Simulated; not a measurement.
# Sb: stress in a strained cell

Aim: deform Sb (equal xx and yy strain of +2 %) and compute stress, forces and field gradients with LAPW, PAW and all-electron datasets made for the crystal.

Method: DFT PBEsol, scalar-relativistic.

## Step 1: The system as given

It takes space group Fm-3m (No. 225, cubic). The conventional cell has a = 4.610 Å, b = 4.610 Å, c = 4.610 Å, α = 90.00°, β = 90.00°, γ = 90.00°. Sb (site symmetry m-3m) has 12 Sb at 3.26 Å as nearest neighbours.

Structure file:

```
Sb
1.0
     0.00000    2.30500    2.30500
     2.30500    0.00000    2.30500
     2.30500    2.30500    0.00000
Sb
1
Direct
  0.00000 0.00000 0.00000
```

## Step 2: After the deformation

Space group Fm-3m before, I4/mmm after.

## Step 3: LAPW, all electrons

The input, input.yaml:

```yaml
crystal:
  lattice:
    - [0.0, 2.3511, 2.305]
    - [2.3511, 0.0, 2.305]
    - [2.3511, 2.3511, 0.0]
  atoms:
    - { symbol: Sb, position: [0.0, 0.0, 0.0] }
kpoints:
  mp_grid: { grid: [14, 14, 14] }
  band_path:
    path:
      - [0.0, 0.0, 0.0]
      - [0.0, 0.5, 0.5]
      - [0.25, 0.75, 0.5]
      - [0.0, 0.5, 0.0]
      - [0.0, 0.0, 0.0]
      - [0.5, 0.5, 0.0]
      - [0.38005, 0.61995, 0.0]
      - [-0.38005, 0.38005, 0.0]
      - [0.0, 0.0, 0.0]
    npoints: 5
scf:
  occupations: { method: fermi_dirac, width: 0.03 }
hamiltonian:
  xc: pbesol
  pseudopotentials: { kind: all_electron, lapw: { basis_error: 0.00025 } }
output:
  forces: true
  stress: true
  eigenvalues: true
```

Run with:

```bash
> dft run input.yaml --threads 1 --pin off --max-ram 3072MiB --backend cpu --events-out ev --progress --plain --runs-dir out
```

Output, shortened:

```text
LAPW: plane waves up to 7.132 Å⁻¹, error target 2.5e-4 eV per atom; small_component_spin mean_spin; Sb in spheres of 1.646 Å, 23 of its electrons in bands, Dirac shells []
[...]
Pseudopotentials: kind: all_electron
Pseudopotential: Sb, LAPW, valence charge 23, Koelling and Harmon's equation, gaussian nucleus
Functional definition: PBEsol
[...]
Crystal: 1 atoms, lattice volume = 25.483 Å³
Basis set: ecut = 193.81854820005628 eV, 169 PW (Γ), FFT grids on a1, a2, −a2+a3, exchange–correlation at level 2
Bands: 16, of which v1, the nominal top of the filled ones, is band 12 counted from 1 (11 counted from 0)
Symmetry: 16 space group operations
Space group: I4/mmm (ITA 139), of the structure as read, at distance tolerance 2.9e-5 Å
k-points: 244 of 2744
[...]
SCF iter   1: F=—  HF=-176291.548337 eV  |F-HF|=—  |Δ(HF+E_count)|=         —  Δρ=4.65e-3  dr2=3.36e-3  ethr=1.43e-5  ⟨swp⟩=4.0  Hψ=28760  notcnv=0
[...]
SCF iter   7: F=-176291.537328 eV  HF=-176291.537328 eV  |F-HF|=3.55e-9  |Δ(HF+E_count)|=   1.87e-8  Δρ=9.53e-6  dr2=3.46e-8  ethr=1.45e-9  ⟨swp⟩=2.0  Hψ=10914  notcnv=0
[...]
NSCF: frozen V_eff on 41 k-points
SCF converged after 7 iterations
Free energy (F): -176291.537328 eV
[...]
E sigma→0 (E₀):  -176291.536041 eV
Entropy (-TS):   -0.002574 eV (-2.574 meV/atom)
Fermi energy:    15.601280 eV
[...]
--- Forces (eV/Å), atoms counted from 1 ---
  atom   1  Sb     0.00000000     0.00000000    -0.00000000
[...]
--- Stress (GPa, compression-positive) ---
        2.493808      -0.000000       0.000000
       -0.000000       2.493808       0.000000
        0.000000       0.000000       0.647513
  P = ⅓ Tr σ = 1.8784 GPa (18.784 kbar)
--- Band table (eV; the first three rows and the last of 244) ---
  k-point 0: bands = ["-128.7233", "-81.7492", "-81.7492", "-81.7492", "-13.7031", "-13.7031", "-13.6942", "-13.6566", "-13.6490", "2.1759", "21.2617", "21.2834", "21.2834", "25.7235", "26.2839", "26.2839"]
[...]
```

Run time: 11 s. Hardware: 1 thread of Intel Xeon 6975P-C (Granite Rapids), shared host; peak memory 0.43 GiB.

Result: pressure 1.88 GPa; no gap.

## Step 4: PAW with frozen cores

The input, input.yaml:

```yaml
crystal:
  lattice:
    - [0.0, 2.3511, 2.305]
    - [2.3511, 0.0, 2.305]
    - [2.3511, 2.3511, 0.0]
  atoms:
    - { symbol: Sb, position: [0.0, 0.0, 0.0] }
kpoints:
  mp_grid: { grid: [14, 14, 14] }
scf:
  occupations: { method: fermi_dirac, width: 0.03 }
hamiltonian:
  xc: pbesol
  pseudopotentials: { kind: paw }
output:
  forces: true
  stress: true
  eigenvalues: true
  efg: { contact_densities: true }
```

Run with:

```bash
> dft run input.yaml --threads 1 --pin off --max-ram 3072MiB --backend cpu --events-out ev --progress --plain --runs-dir out
```

Output, shortened:

```text
Sb: output.efg is read without spin–orbit coupling, which moves field gradients at and beside such atoms by some per cent and up to a factor of two; PAW files take it under magnetization.noncollinear and magnetization.spin_orbit
[...]
Pseudopotentials: kind: paw
Pseudopotential: Sb, paw, valence charge 15, recommended cutoff 420 eV (normal)
[... 1 set-up line as earlier in the session ...]
[...]
Crystal: 1 atoms, lattice volume = 25.483 Å³
Basis set: ecut = 420 eV, 531 PW (Γ), exchange–correlation on 48×48×48 points (8 copies of the dense FFT grid, shifted against one another)
Bands: 12, of which v1, the nominal top of the filled ones, is band 8 counted from 1 (7 counted from 0)
[... 2 set-up lines as earlier in the session ...]
k-points: 244 of 2744
[...]
SCF converged after 6 iterations
Free energy (F): -6407.809828 eV
[...]
E sigma→0 (E₀):  -6407.808541 eV
Entropy (-TS):   -0.002573 eV (-2.573 meV/atom)
Fermi energy:    12.477583 eV
[...]
--- Forces (eV/Å), atoms counted from 1 ---
  atom   1  Sb    -0.00000000    -0.00000000     0.00000000
[...]
--- Stress (GPa, compression-positive) ---
        2.485144      -0.000000       0.000000
       -0.000000       2.485144       0.000000
        0.000000       0.000000       0.630724
  P = ⅓ Tr σ = 1.8670 GPa (18.670 kbar)
--- PAW observables at the nuclei: V_zz in 10²¹ V/m², potentials from the cell's mean, atoms counted from 1 ---
  atom   1  Sb V_zz =    +0.436818   η = 0.0000   by run symmetry: allowed
            electrostatic potential = -8412.551981 V   contact ρ = 1348219.726640 e/Å³
--- Band table (eV; the first three rows and the last of 244) ---
  k-point 0: bands = ["-16.8262", "-16.8262", "-16.8172", "-16.7797", "-16.7722", "-0.9496", "18.1401", "18.1618", "18.1618", "22.6038", "23.1449", "23.1449"]
[...]
```

Run time: 2.7 s. Hardware: 1 thread of Intel Xeon 6975P-C (Granite Rapids), shared host; peak memory 0.42 GiB.

Read from it: pressure 1.87 GPa; no gap; Vzz Sb 0.44 (η = 0.00) (10²¹ V/m²).

## Step 5: All-electron PAW on datasets made for the crystal

Edit input.yaml of step 4 so:

```diff
@@ -13,3 +13,3 @@
   xc: pbesol
-  pseudopotentials: { kind: paw }
+  pseudopotentials: { kind: all_electron, datasets: crystal }
 output:
```

Run with:

```bash
> dft run input.yaml --threads 1 --pin off --max-ram 3072MiB --backend cpu --events-out ev --progress --plain --runs-dir out
```

Output, shortened:

```text
[...]
Sb: output.efg is read without spin–orbit coupling, which moves field gradients at and beside such atoms by some per cent and up to a factor of two; PAW files take it under magnetization.noncollinear and magnetization.spin_orbit
[...]
[... 1 set-up line as earlier in the session ...]
Pseudopotential: Sb, paw, valence charge 15, recommended cutoff 180 eV (normal), Koelling and Harmon's equation, gaussian nucleus
[... 1 set-up line as earlier in the session ...]
[...]
Crystal: 1 atoms, lattice volume = 25.483 Å³
Basis set: ecut = 180 eV, 137 PW (Γ), exchange–correlation on 30×30×30 points (8 copies of the dense FFT grid, shifted against one another)
Bands: 7, of which v1, the nominal top of the filled ones, is band 3 counted from 1 (2 counted from 0)
[... 2 set-up lines as earlier in the session ...]
k-points: 244 of 2744
[...]
Fermi energy:    15.601256 eV
[...]
  The terms above E_closure are by the made datasets' own strengths, without shells solved beside the bands.
--- Forces (eV/Å), atoms counted from 1 ---
  atom   1  Sb    -0.00000000     0.00000000     0.00000000
[...]
--- Stress (GPa, compression-positive) ---
        2.494024      -0.000000       0.000000
       -0.000000       2.494024       0.000000
        0.000000       0.000000       0.648098
  P = ⅓ Tr σ = 1.8787 GPa (18.787 kbar)
  It holds what live shells' own plane waves past their cutoff add
--- PAW observables at the nuclei: V_zz in 10²¹ V/m², potentials from the cell's mean, atoms counted from 1 ---
  atom   1  Sb V_zz =    +0.424285   η = 0.0000   by run symmetry: allowed
            electrostatic potential = -8410.587505 V   contact ρ = 1348091.378516 e/Å³
--- Band table (eV; the first three rows and the last of 244) ---
  k-point 0: bands = ["2.1759", "21.2617", "21.2834", "21.2834", "25.7234"]
[...]
```

Run time: 4.4 s. Hardware: 1 thread of Intel Xeon 6975P-C (Granite Rapids), shared host; peak memory 0.43 GiB.

In short: pressure 1.88 GPa; no gap; Vzz Sb 0.42 (η = 0.00) (10²¹ V/m²).

## Step 6: Stress and forces compared

Stress (GPa, compression positive):

| method | xx | yy | zz | yz | xz | xy |
| --- | --- | --- | --- | --- | --- | --- |
| LAPW | 2.49 | 2.49 | 0.65 | 0.00 | 0.00 | 0.00 |
| PAW | 2.49 | 2.49 | 0.63 | 0.00 | 0.00 | 0.00 |
| crystal datasets | 2.49 | 2.49 | 0.65 | 0.00 | 0.00 | 0.00 |

| method | pressure (GPa) | Vzz Sb (10²¹ V/m²) | SCF cycles, all passes |
| --- | --- | --- | --- |
| LAPW | 1.88 | – | 7 |
| PAW | 1.87 | 0.44 | 6 |
| crystal datasets | 1.88 | 0.42 | 6 |

## Step 7: Summary of results

| quantity | value |
| --- | --- |
| pressure | LAPW 1.88, PAW 1.87, crystal datasets 1.88 GPa |
| largest shear or deviatoric stress (LAPW) | 1.23 GPa |

The largest part of the stress beyond the pressure is 1.23 GPa in size, in the zz component. No run of the undeformed cell stands beside it, so the pressure holds what the given cell had before the change. PAW: stress within 0.02 GPa of LAPW. Crystal datasets: stress within 0.01 GPa of LAPW. Spin-orbit coupling is left out, though the cell holds Sb; in elements this heavy it can shift bands and gaps by tenths of an eV.
